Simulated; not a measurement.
# Ta2O5: one run, from forces to fields

Computed, not measured: unnamed code, DFT, r2SCAN, no spin polarisation, plane waves, PAW.

## Step 1: Geometry

The structure is monoclinic, space group C2/c (No. 15). The conventional cell has a = 12.785 Å, b = 4.854 Å, c = 5.528 Å, α = 90.00°, β = 104.26°, γ = 90.00°. Around Ta (site symmetry 1) lie 6 O at 1.67 to 2.24 Å. O (site symmetry 2) has 2 Ta at 1.90 Å as nearest neighbours. O (site symmetry 1) has 2 Ta at 1.67 to 2.10 Å as nearest neighbours. O (site symmetry 1) has 3 Ta at 1.91 to 2.24 Å as nearest neighbours.

Coordinates:

```
Ta O
1.0
     6.39265    2.42685    0.00000
     6.39265   -2.42685    0.00000
     1.36195    0.00000   -5.35719
Ta O
4 10
Direct
  0.38650 0.89250 0.73770
  0.10750 0.61350 0.76230
  0.61350 0.10750 0.26230
  0.89250 0.38650 0.23770
  0.10200 0.89800 0.75000
  0.89800 0.10200 0.25000
  0.44000 0.33800 0.01000
  0.66200 0.56000 0.49000
  0.56000 0.66200 0.99000
  0.33800 0.44000 0.51000
  0.73000 0.86800 0.64500
  0.13200 0.27000 0.85500
  0.27000 0.13200 0.35500
  0.86800 0.73000 0.14500
```

The run starts from a saved solution of this cell (checkpoint.read), perhaps found on another mesh.

## Step 2: The calculation

Contents of input.yaml:

```yaml
crystal:
  lattice:
    - [6.39265, 2.42685, 0.0]
    - [6.39265, -2.42685, 0.0]
    - [1.36195, 0.0, -5.35719]
  atoms:
    - { symbol: Ta, position: [0.3865, 0.8925, 0.7377] }
    - { symbol: Ta, position: [0.1075, 0.6135, 0.7623] }
    - { symbol: Ta, position: [0.6135, 0.1075, 0.2623] }
    - { symbol: Ta, position: [0.8925, 0.3865, 0.2377] }
    - { symbol: O, position: [0.102, 0.898, 0.75] }
    - { symbol: O, position: [0.898, 0.102, 0.25] }
    - { symbol: O, position: [0.44, 0.338, 0.01] }
    - { symbol: O, position: [0.662, 0.56, 0.49] }
    - { symbol: O, position: [0.56, 0.662, 0.99] }
    - { symbol: O, position: [0.338, 0.44, 0.51] }
    - { symbol: O, position: [0.73, 0.868, 0.645] }
    - { symbol: O, position: [0.132, 0.27, 0.855] }
    - { symbol: O, position: [0.27, 0.132, 0.355] }
    - { symbol: O, position: [0.868, 0.73, 0.145] }
  symmetry: { tolerance: 0.0003 }
kpoints:
  mp_grid: { grid: [5, 5, 4], shift: [0, 0, 0] }
  band_path:
    path:
      - [0.0, 0.0, 0.0]
      - [0.28835867, -0.28835867, 0.0]
      - [-0.28835867, -0.71164133, 0.0]
      - [-0.5, -0.5, 0.0]
      - [0.0, 0.0, 0.0]
      - [-0.5, -0.5, -0.5]
      - [-0.26649808, -0.73350192, -0.5]
      - [0.26649808, -0.26649808, -0.5]
      - [0.0, 0.0, -0.5]
      - [0.0, 0.0, 0.0]
      - [0.0, -0.5, -0.5]
    npoints: 6
magnetization:
  spin_polarized: false
scf:
  occupations: { method: fermi_dirac }
  lower_state_search: "off"
  max_iter: 200
hamiltonian:
  pseudopotentials: { kind: paw }
  xc: r2scan
basis:
  ecutwfc: 500
  fft_grid_basis: typed
output:
  forces: true
  stress: true
  eigenvalues: true
  bader: true
  populations: true
  elf: true
  write_potential: true
  volumetric_format: npy
  dos:
    e_range: [-12, 8]
    de: 0.05
    projected: { site_lists: { O: [O], Ta: [Ta] } }
checkpoint:
  read: saved_state
```

**Question.** How long does this run take on 1 thread of an Arm CPU, shared host, and how much memory does it need?

About 4.8 min, with a peak of 1.1 GiB.
